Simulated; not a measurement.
# TiAl: a line through an energy map, part 2 of 2

One line of a two-coordinate grid on TiAl (Pm-3m, No. 221; 2 atoms in the cell): volume per atom is varied, at c/a of the conventional cell = 1.518.

DFT PBEsol, scalar-relativistic, plane waves, PAW.

### Step 8. Grid point (15.72 Å³, 1.518)

File input.yaml:

```yaml
crystal:
  lattice:
    - [2.7465873426, 0.0, 0.0]
    - [0.0, 2.7465873426, 0.0]
    - [0.0, 0.0, 4.1684956099]
  atoms:
    - { symbol: Ti, position: [0.0, 0.0, 0.0] }
    - { symbol: Al, position: [0.5, 0.5, 0.5] }
basis:
  ecutwfc: 520.0
kpoints:
  mp_grid: { grid: [16, 16, 16] }
hamiltonian:
  xc: pbesol
scf:
  occupations: { method: gaussian, width: 0.15 }
output:
  forces: true
  stress: true
  eigenvalues: true
```

The run is started by

```console
$ dft run input.yaml --threads 1 --pin off --max-ram 2048MiB --backend cpu --events-out ev --progress --plain --runs-dir out
```

The program printed:

```text
Warning: RAYON_NUM_THREADS=1 ignored (pool sized by the plan → 1); use --threads N
Engine: dft, aarch64-unknown-linux-gnu
Pseudopotentials: kind: paw
Pseudopotential: Ti, paw, valence charge 12, recommended cutoff 420 eV (normal), Ti.paw
Pseudopotential: Al, paw, valence charge 3, recommended cutoff 420 eV (normal), Al.paw
Functional definition: PBEsol
  exchange = pbesol_x
  correlation = pbesol_c
Crystal: 2 atoms, lattice volume = 31.446 Å³
Basis set: ecut = 520 eV, 839 PW (Γ), exchange–correlation on 48×48×64 points (8 copies of the dense FFT grid, shifted against one another)
Bands: 12, of which v1, the nominal top of the filled ones, is band 8 counted from 1 (7 counted from 0)
Symmetry: 16 space group operations
Space group: P4/mmm (ITA 123), of the structure as read, at distance tolerance 3.2e-5 Å
k-points: 405 of 4096
Non-local potential: Ti, projectors of the file, l = 0: 3, l = 1: 2, l = 2: 3, l = 3: 1
Non-local potential: Al, projectors of the file, l = 0: 2, l = 1: 2, l = 2: 1
PAW form: soft (Blöchl's): semilocal exchange-correlation on the pseudo side does not see the compensation charge
PAW frozen core: Ti, regenerated for the run's functional, and the local potential with it (the file was generated under x = pbe(κ = 0.804, μ = 0.2195149727645171), c = pbe(β = 0.06672455060314922))
PAW frozen core: Al, regenerated for the run's functional, and the local potential with it (the file was generated under x = pbe(κ = 0.804, μ = 0.2195149727645171), c = pbe(β = 0.06672455060314922))
PAW one-centre angular grid: Ti, 590 points (default); XC on 64 Gauss nodes
PAW one-centre angular grid: Al, 110 points (default); XC on 64 Gauss nodes
Initial density: superposition of atomic densities (neutral atoms: chi_scale 0, normalization atom), corrected by the library's trained network
Initial wavefunctions: pseudopotential atomic-orbital guess
Functional: x = pbesol(κ = 0.804, μ = 0.12345679012345678), c = pbesol(β = 0.046)
SCF iter   1: F=—  HF=-2999.263790 eV  |F-HF|=—  |Δ(HF+E_count)|=         —  Δρ=5.05e-3  dr2=5.33e-3  ethr=1.77e-3  ⟨swp⟩=4.9  Hψ=24188  notcnv=0
preconditioner: auto → none  [metal: Δε(μ)=0.006 eV  Ē_g=5.449 eV  σ=0.150 eV  W_gap=0.02  n_scr=6 (ndim 8)  ℏωp=17.5 eV  f_vac=0.000  D(μ)=1.86/eV (n_scr^D=20)  sad-step TF]
SCF iter   2: F=—  HF=-2999.262434 eV  |F-HF|=—  |Δ(HF+E_count)|=   1.36e-3  Δρ=2.47e-3  dr2=1.99e-3  ethr=3.55e-5  ⟨swp⟩=1.3  Hψ=8635  notcnv=0
SCF iter   3: F=—  HF=-2999.262010 eV  |F-HF|=—  |Δ(HF+E_count)|=   4.24e-4  Δρ=3.58e-4  dr2=4.15e-5  ethr=1.33e-5  ⟨swp⟩=2.7  Hψ=7103  notcnv=0
SCF iter   4: F=—  HF=-2999.261992 eV  |F-HF|=—  |Δ(HF+E_count)|=   1.71e-5  Δρ=1.21e-4  dr2=5.50e-6  ethr=2.77e-7  ⟨swp⟩=2.1  Hψ=6614  notcnv=0
SCF iter   5: F=—  HF=-2999.261992 eV  |F-HF|=—  |Δ(HF+E_count)|=   7.65e-7  Δρ=2.42e-5  dr2=1.85e-7  ethr=3.67e-8  ⟨swp⟩=1.3  Hψ=5123  notcnv=0
SCF iter   6: F=-2999.261992 eV  HF=-2999.261992 eV  |F-HF|=4.84e-10  |Δ(HF+E_count)|=   3.32e-9  Δρ=2.46e-6  dr2=1.38e-9  ethr=6.67e-10  ⟨swp⟩=4.1  Hψ=13803  notcnv=0
SCF 1 converged in 6 iterations: F = -2999.261992 eV  dr2 = 1.38e-9
SCF converged after 6 iterations
Free energy (F): -2999.261992 eV
Harris-Foulkes:  -2999.261992 eV  (|F-HF|=4.84e-10)
Internal energy: -2999.240880 eV  (E = F + TS)
E sigma→0 (E₀):  -2999.251436 eV
Entropy (-TS):   -0.021112 eV (-10.556 meV/atom)
Fermi energy:    11.301604 eV
--- Per-component energies (eV) ---
  E_band       = -158.189834
  E_kinetic    = 297.660454
  E_local      = -1079.536566  (includes V_loc(G=0)·N_el)
  E_nonlocal   = 20.652675
  E_hartree    = 465.031105
  E_xc         = -137.056347
  E_vxc        = -151.906775  (∫ρ·V_xc dr)
  E_paw        = -1478.007505  (= ΣΔE_a)
  E_vpaw       = -175.120864  (= ΣTr[D̂ρ^β])
  E_aug_tail   = 0.000055  (compensation charges beyond the density's cutoff)
  E_ewald      = -1088.143275
  E_core_change = 0.158523  (= ΣΔE_core)
  E_smearing   = -0.021112  (= −TS)
  E_closure    = 0.000000  (closes the sum)
  Σ components = -2999.261992   (vs F -2999.261992, Δ=0.00e0)
--- Forces (eV/Å), atoms counted from 1 ---
  atom   1  Ti     0.00000000     0.00000000     0.00000000
  atom   2  Al     0.00000000     0.00000000     0.00000000
  max |Σ_I F_I| component: 2.47e-32 eV/Å
--- Stress (GPa, compression-positive) ---
        1.990429       0.000000       0.000000
        0.000000       1.990429       0.000000
        0.000000       0.000000      -2.782045
  P = ⅓ Tr σ = 0.3996 GPa (3.996 kbar)
--- Band table (eV; the first three rows and the last of 405) ---
  k-point 0: bands = ["-44.9797", "-21.4834", "-20.9785", "-20.9785", "2.0777", "9.2207", "10.4040", "10.4540", "13.6763", "13.6763", "14.9016", "17.1169"]
  k-point 1: bands = ["-44.9797", "-21.4840", "-20.9785", "-20.9785", "2.1117", "9.0180", "10.4088", "10.5839", "13.6649", "13.6649", "14.9020", "17.2225"]
  k-point 2: bands = ["-44.9796", "-21.4856", "-20.9784", "-20.9784", "2.2123", "8.5628", "10.4223", "10.8320", "13.6329", "13.6329", "14.9029", "17.5241"]
  k-point 404: bands = ["-44.8200", "-21.5044", "-21.5044", "-21.3430", "8.6768", "9.1230", "9.1230", "13.4619", "13.4781", "13.9884", "15.7850", "15.7850"]
```

Wall time 9.1 s (1 thread of Arm Neoverse V2, shared host); peak memory 0.46 GiB.

Energy on the map's scale: −132 meV/atom.

### Step 9. Variant: occupations.method tetrahedron, width left out

Edit input.yaml of step 8 so:

```diff
@@ -15,6 +15,6 @@
 scf:
-  occupations: { method: gaussian, width: 0.15 }
+  occupations: { method: tetrahedron }
 output:
   forces: true
+  eigenvalues: true
   stress: true
-  eigenvalues: true
```

The run is started by

```console
$ dft run input.yaml --threads 1 --pin off --max-ram 2048MiB --backend cpu --events-out ev --progress --plain --runs-dir out
```

The program printed:

```text
Warning: output.forces, output.stress, relax.cell or npt_langevin: where a Kohn–Sham band that disperses or a degenerate level is filled in part under the method tetrahedron, the forces or the stress that this run publishes need not agree with its energy (scf.occupations.method in the input reference, under Limitations); prefer a smearing scheme for the forces or the stress
Warning: RAYON_NUM_THREADS=1 ignored (pool sized by the plan → 1); use --threads N
[... 7 set-up lines as earlier in the session ...]
Crystal: 2 atoms, lattice volume = 31.446 Å³
Basis set: ecut = 520 eV, 839 PW (Γ), exchange–correlation on 48×48×64 points (8 copies of the dense FFT grid, shifted against one another)
Bands: 12, of which v1, the nominal top of the filled ones, is band 8 counted from 1 (7 counted from 0)
[... 2 set-up lines as earlier in the session ...]
k-points: 405 of 4096
[... 10 set-up lines as earlier in the session ...]
SCF iter   1: F=—  HF=-2999.254098 eV  |F-HF|=—  |Δ(HF+E_count)|=         —  Δρ=5.45e-3  dr2=6.39e-3  ethr=1.77e-3  ⟨swp⟩=5.2  Hψ=24986  notcnv=0
preconditioner: auto → none  [metal: no gap  n_scr=6 (ndim 8)  ℏωp=17.5 eV  f_vac=0.000  sad-step TF]
SCF iter   2: F=—  HF=-2999.252554 eV  |F-HF|=—  |Δ(HF+E_count)|=   1.54e-3  Δρ=2.70e-3  dr2=2.26e-3  ethr=4.26e-5  ⟨swp⟩=2.0  Hψ=9700  notcnv=0  defer=70
SCF iter   3: F=—  HF=-2999.253458 eV  |F-HF|=—  |Δ(HF+E_count)|=   9.04e-4  Δρ=3.42e-3  dr2=7.33e-3  ethr=1.51e-5  ⟨swp⟩=2.0  Hψ=7924  notcnv=0  defer=72  recentre
SCF iter   4: F=—  HF=-2999.252110 eV  |F-HF|=—  |Δ(HF+E_count)|=   1.35e-3  Δρ=3.54e-4  dr2=2.55e-5  ethr=1.51e-5  ⟨swp⟩=2.1  Hψ=7994  notcnv=0  defer=72
SCF iter   5: F=—  HF=-2999.252095 eV  |F-HF|=—  |Δ(HF+E_count)|=   1.47e-5  Δρ=1.90e-5  dr2=4.91e-8  ethr=6.67e-10  ⟨swp⟩=3.2  Hψ=21473  notcnv=0
SCF iter   6: F=-2999.252095 eV  HF=-2999.252095 eV  |F-HF|=1.54e-9  |Δ(HF+E_count)|=   9.87e-8  Δρ=5.60e-6  dr2=4.66e-9  ethr=3.27e-10  ⟨swp⟩=2.0  Hψ=17452  notcnv=0
SCF 1 converged in 6 iterations: F = -2999.252095 eV  dr2 = 4.66e-9
SCF converged after 6 iterations
Stability not checked: this state was not tested for a lower state beside it, because cold or Methfessel-Paxton smearing, or corrected tetrahedra, fill the levels in a way that the test cannot read (fill_not_monotonic; see scf.lower_state_search)
Free energy (F): -2999.252095 eV
Harris-Foulkes:  -2999.252095 eV  (|F-HF|=1.54e-9)
Internal energy: -2999.252086 eV  (E = F + TS)
E sigma→0 (E₀):  -2999.252095 eV
Entropy (-TS):   -0.000010 eV (-0.005 meV/atom)
Fermi energy:    11.303824 eV
--- Per-component energies (eV) ---
  E_band       = -158.187022
  E_kinetic    = 297.652349
  E_local      = -1079.545052  (includes V_loc(G=0)·N_el)
  E_nonlocal   = 20.645058
  E_hartree    = 465.043613
  E_xc         = -137.058788
  E_vxc        = -151.909861  (∫ρ·V_xc dr)
  E_paw        = -1478.004569  (= ΣΔE_a)
  E_vpaw       = -175.114721  (= ΣTr[D̂ρ^β])
  E_aug_tail   = 0.000055  (compensation charges beyond the density's cutoff)
  E_ewald      = -1088.143275
  E_core_change = 0.158523  (= ΣΔE_core)
  E_smearing   = -0.000010  (= −TS)
  E_closure    = -0.000000  (closes the sum)
  Σ components = -2999.252095   (vs F -2999.252095, Δ=0.00e0)
--- Forces (eV/Å), atoms counted from 1 ---
  atom   1  Ti    -0.00000000     0.00000000     0.00000000
  atom   2  Al     0.00000000    -0.00000000     0.00000000
  max |Σ_I F_I| component: 3.45e-31 eV/Å
--- Stress (GPa, compression-positive) ---
        1.987727       0.000000       0.000000
        0.000000       1.987727       0.000000
        0.000000       0.000000      -2.869325
  P = ⅓ Tr σ = 0.3687 GPa (3.687 kbar)
--- Band table (eV; the first three rows and the last of 405) ---
  k-point 0: bands = ["-44.9784", "-21.4865", "-20.9748", "-20.9748", "2.0764", "9.2222", "10.4090", "10.4533", "13.6762", "13.6762", "14.9062", "17.1157"]
  k-point 1: bands = ["-44.9783", "-21.4871", "-20.9747", "-20.9747", "2.1103", "9.0193", "10.4137", "10.5833", "13.6648", "13.6648", "14.9065", "17.2214"]
  k-point 2: bands = ["-44.9783", "-21.4887", "-20.9747", "-20.9747", "2.2109", "8.5640", "10.4272", "10.8314", "13.6328", "13.6328", "14.9075", "17.5231"]
  k-point 404: bands = ["-44.8187", "-21.5006", "-21.5006", "-21.3462", "8.6809", "9.1220", "9.1220", "13.4599", "13.4774", "13.9841", "15.7867", "15.7867"]
```

It took 11 s on 1 thread of Arm Neoverse V2, shared host; peak memory 0.46 GiB.

| run | ending | energy change | pressure (GPa) | gap (eV) | force (eV/Å) | cycles | time |
| --- | --- | --- | --- | --- | --- | --- | --- |
| step 8 | converged | 0 | 0.4 | 0.00 | 0.00 | 6 | 9.1 s |
| variant | converged | -0.3 meV/atom (σ→0) | 0.4 | 0.00 | 0.00 | 6 | 11 s |

Changing the smearing leaves the energy as it was (-0.3 meV/atom).

### Step 10. Point (16.14 Å³, 1.518)

Edit input.yaml of step 8 so:

```diff
@@ -2,5 +2,5 @@
   lattice:
-    - [2.7465873426, 0.0, 0.0]
-    - [0.0, 2.7465873426, 0.0]
-    - [0.0, 0.0, 4.1684956099]
+    - [2.7707699453, 0.0, 0.0]
+    - [0.0, 2.7707699453, 0.0]
+    - [0.0, 0.0, 4.2051975459]
   atoms:
```

The run is started by

```console
$ dft run input.yaml --threads 1 --pin off --max-ram 2048MiB --backend cpu --events-out ev --progress --plain --runs-dir out
```

The program printed:

```text
[... 32 lines left out ...]
SCF 1 converged in 6 iterations: F = -2999.255987 eV  dr2 = 3.82e-10
SCF converged after 6 iterations
Free energy (F): -2999.255987 eV
Harris-Foulkes:  -2999.255987 eV  (|F-HF|=2.43e-10)
Internal energy: -2999.234330 eV  (E = F + TS)
E sigma→0 (E₀):  -2999.245159 eV
Entropy (-TS):   -0.021657 eV (-10.829 meV/atom)
Fermi energy:    10.954354 eV
--- Per-component energies (eV) ---
  E_band       = -163.595520
  E_kinetic    = 296.543970
  E_local      = -1092.255102  (includes V_loc(G=0)·N_el)
  E_nonlocal   = 20.506613
  E_hartree    = 468.928538
  E_xc         = -136.625576
  E_vxc        = -151.345067  (∫ρ·V_xc dr)
  E_paw        = -1477.845123  (= ΣΔE_a)
  E_vpaw       = -174.902325  (= ΣTr[D̂ρ^β])
  E_aug_tail   = 0.000055  (compensation charges beyond the density's cutoff)
  E_ewald      = -1078.646227
  E_core_change = 0.158523  (= ΣΔE_core)
  E_smearing   = -0.021657  (= −TS)
  E_closure    = 0.000000  (closes the sum)
  Σ components = -2999.255987   (vs F -2999.255987, Δ=0.00e0)
--- Forces (eV/Å), atoms counted from 1 ---
  atom   1  Ti    -0.00000000    -0.00000000     0.00000000
  atom   2  Al     0.00000000     0.00000000     0.00000000
  max |Σ_I F_I| component: 8.01e-32 eV/Å
--- Stress (GPa, compression-positive) ---
       -1.082339       0.000000       0.000000
        0.000000      -1.082339       0.000000
        0.000000       0.000000      -5.725688
  P = ⅓ Tr σ = -2.6301 GPa (-26.301 kbar)
--- Band table (eV; the first three rows and the last of 405) ---
  k-point 0: bands = ["-45.3850", "-21.8845", "-21.4031", "-21.4031", "1.8519", "8.9204", "10.0873", "10.0933", "13.2555", "13.2555", "14.4385", "16.5771"]
  k-point 1: bands = ["-45.3850", "-21.8850", "-21.4031", "-21.4031", "1.8849", "8.7107", "10.0978", "10.2247", "13.2444", "13.2444", "14.4388", "16.6841"]
  k-point 2: bands = ["-45.3850", "-21.8864", "-21.4030", "-21.4030", "1.9829", "8.2491", "10.1107", "10.4806", "13.2134", "13.2134", "14.4397", "16.9903"]
  k-point 404: bands = ["-45.2409", "-21.8888", "-21.8888", "-21.7563", "8.4179", "8.8342", "8.8342", "12.9765", "13.0421", "13.6397", "15.3249", "15.3249"]
```

It took 9.7 s on 1 thread of Arm Neoverse V2, shared host; peak memory 0.47 GiB.

On the map this point reads −129 meV/atom.

### Step 11. Point (16.56 Å³, 1.518)

Edit input.yaml of step 10 so:

```diff
@@ -2,5 +2,5 @@
   lattice:
-    - [2.7707699453, 0.0, 0.0]
-    - [0.0, 2.7707699453, 0.0]
-    - [0.0, 0.0, 4.2051975459]
+    - [2.7945954478, 0.0, 0.0]
+    - [0.0, 2.7945954478, 0.0]
+    - [0.0, 0.0, 4.2413575111]
   atoms:
```

The run is started by

```console
$ dft run input.yaml --threads 1 --pin off --max-ram 2048MiB --backend cpu --events-out ev --progress --plain --runs-dir out
```

The program printed:

```text
[... 33 lines left out ...]
SCF 1 converged in 6 iterations: F = -2999.235056 eV  dr2 = 5.90e-10
SCF converged after 6 iterations
Free energy (F): -2999.235056 eV
Harris-Foulkes:  -2999.235056 eV  (|F-HF|=3.84e-10)
Internal energy: -2999.212877 eV  (E = F + TS)
E sigma→0 (E₀):  -2999.223967 eV
Entropy (-TS):   -0.022179 eV (-11.090 meV/atom)
Fermi energy:    10.622600 eV
--- Per-component energies (eV) ---
  E_band       = -168.764912
  E_kinetic    = 295.489069
  E_local      = -1104.639732  (includes V_loc(G=0)·N_el)
  E_nonlocal   = 20.380380
  E_hartree    = 472.756849
  E_xc         = -136.210574
  E_vxc        = -150.803508  (∫ρ·V_xc dr)
  E_paw        = -1477.697284  (= ΣΔE_a)
  E_vpaw       = -174.703902  (= ΣTr[D̂ρ^β])
  E_aug_tail   = 0.000051  (compensation charges beyond the density's cutoff)
  E_ewald      = -1069.450159
  E_core_change = 0.158523  (= ΣΔE_core)
  E_smearing   = -0.022179  (= −TS)
  E_closure    = -0.000000  (closes the sum)
  Σ components = -2999.235056   (vs F -2999.235056, Δ=0.00e0)
--- Forces (eV/Å), atoms counted from 1 ---
  atom   1  Ti    -0.00000000    -0.00000000     0.00000000
  atom   2  Al     0.00000000     0.00000000     0.00000000
  max |Σ_I F_I| component: 3.20e-31 eV/Å
--- Stress (GPa, compression-positive) ---
       -3.795952       0.000000       0.000000
        0.000000      -3.795952       0.000000
        0.000000       0.000000      -8.297927
  P = ⅓ Tr σ = -5.2966 GPa (-52.966 kbar)
--- Band table (eV; the first three rows and the last of 405) ---
  k-point 0: bands = ["-45.7736", "-22.2691", "-21.8089", "-21.8089", "1.6380", "8.6332", "9.7396", "9.7953", "12.8529", "12.8529", "13.9960", "16.0603"]
  k-point 1: bands = ["-45.7736", "-22.2695", "-21.8089", "-21.8089", "1.6702", "8.4170", "9.7997", "9.8839", "12.8422", "12.8422", "13.9963", "16.1686"]
  k-point 2: bands = ["-45.7736", "-22.2707", "-21.8089", "-21.8089", "1.7658", "7.9501", "9.8121", "10.1465", "12.8122", "12.8122", "13.9972", "16.4790"]
  k-point 404: bands = ["-45.6433", "-22.2580", "-22.2580", "-22.1520", "8.1697", "8.5581", "8.5581", "12.4959", "12.6408", "13.3064", "14.8867", "14.8867"]
```

Wall time 13 s (1 thread of Arm Neoverse V2, shared host); peak memory 0.47 GiB.

That is −118 meV/atom from the zero.

### Step 12. Point (16.98 Å³, 1.518)

Edit input.yaml of step 11 so:

```diff
@@ -2,5 +2,5 @@
   lattice:
-    - [2.7945954478, 0.0, 0.0]
-    - [0.0, 2.7945954478, 0.0]
-    - [0.0, 0.0, 4.2413575111]
+    - [2.8179661665, 0.0, 0.0]
+    - [0.0, 2.8179661665, 0.0]
+    - [0.0, 0.0, 4.2768272508]
   atoms:
```

The run is started by

```console
$ dft run input.yaml --threads 1 --pin off --max-ram 2048MiB --backend cpu --events-out ev --progress --plain --runs-dir out
```

The program printed:

```text
[... 32 lines left out ...]
SCF 1 converged in 6 iterations: F = -2999.201114 eV  dr2 = 8.43e-10
SCF converged after 6 iterations
Free energy (F): -2999.201114 eV
Harris-Foulkes:  -2999.201114 eV  (|F-HF|=5.38e-10)
Internal energy: -2999.178439 eV  (E = F + TS)
E sigma→0 (E₀):  -2999.189776 eV
Entropy (-TS):   -0.022676 eV (-11.338 meV/atom)
Fermi energy:    10.306792 eV
--- Per-component energies (eV) ---
  E_band       = -173.689690
  E_kinetic    = 294.496322
  E_local      = -1116.649811  (includes V_loc(G=0)·N_el)
  E_nonlocal   = 20.272785
  E_hartree    = 476.500209
  E_xc         = -135.812438
  E_vxc        = -150.283574  (∫ρ·V_xc dr)
  E_paw        = -1477.563379  (= ΣΔE_a)
  E_vpaw       = -174.524685  (= ΣTr[D̂ρ^β])
  E_aug_tail   = 0.000054  (compensation charges beyond the density's cutoff)
  E_ewald      = -1060.580706
  E_core_change = 0.158523  (= ΣΔE_core)
  E_smearing   = -0.022676  (= −TS)
  E_closure    = -0.000000  (closes the sum)
  Σ components = -2999.201114   (vs F -2999.201114, Δ=0.00e0)
--- Forces (eV/Å), atoms counted from 1 ---
  atom   1  Ti    -0.00000000    -0.00000000     0.00000000
  atom   2  Al     0.00000000     0.00000000     0.00000000
  max |Σ_I F_I| component: 7.40e-32 eV/Å
--- Stress (GPa, compression-positive) ---
       -6.180465       0.000000       0.000000
        0.000000      -6.180465       0.000000
        0.000000       0.000000     -10.532524
  P = ⅓ Tr σ = -7.6312 GPa (-76.312 kbar)
--- Band table (eV; the first three rows and the last of 405) ---
  k-point 0: bands = ["-46.1447", "-22.6364", "-22.1954", "-22.1954", "1.4362", "8.3595", "9.4110", "9.5108", "12.4693", "12.4693", "13.5749", "15.5676"]
  k-point 1: bands = ["-46.1447", "-22.6368", "-22.1953", "-22.1953", "1.4676", "8.1373", "9.5149", "9.5617", "12.4589", "12.4589", "13.5752", "15.6770"]
  k-point 2: bands = ["-46.1446", "-22.6379", "-22.1953", "-22.1953", "1.5608", "7.6660", "9.5268", "9.8299", "12.4298", "12.4298", "13.5761", "15.9909"]
  k-point 404: bands = ["-46.0266", "-22.6111", "-22.6111", "-22.5293", "7.9328", "8.2952", "8.2952", "12.0372", "12.2586", "12.9891", "14.4709", "14.4709"]
```

Run time: 10 s. Hardware: 1 thread of Arm Neoverse V2, shared host; peak memory 0.47 GiB.

On the map this point reads −101 meV/atom.

### Step 13. Results

This closing draws on all 2 parts.

```
volume per atom (Å³)  step  energy (meV/atom)  slope (meV/atom per Å³)  pressure (GPa)
               14.46     3                −85                      −77            12.3
               14.88     6               −111                      −49             7.8
               15.30     7               −126                      −24             3.9
               15.72     8               −132                       −2             0.4
               16.14    10               −129                       16            −2.6
               16.56    11               −118                       33            −5.3
               16.98    12               −101                       48            −7.6
```

Energies count from the relaxed crystal. Slopes come from the forces (and the stress, where the cell changes), not from differences of energies.

| run | outcome |
| --- | --- |
| step 4, run with an altered structure (against step 3) | result refused, 8 SCF cycles |
| step 9, run with occupations.method tetrahedron, width left out (against step 8) | -0.3 meV/atom |

What this shows: The lowest point of the line is at 15.72 Å³, −132 meV/atom from the zero. A fit to energies and slopes at the lowest point and its two neighbours puts the minimum at 15.775 Å³, with a curvature of about 47 meV/atom per (Å³)². V·d²E/dV² there is about 120 GPa, a bulk modulus under this line's constraint. The well is lopsided: two grid steps out, the energy rises by 21 meV/atom towards smaller values and 13 meV/atom towards larger ones. The highest point computed, at 14.46 Å³, lies 47 meV/atom above the lowest. This is one cut through a surface in two coordinates; the map's lowest point lies off it.
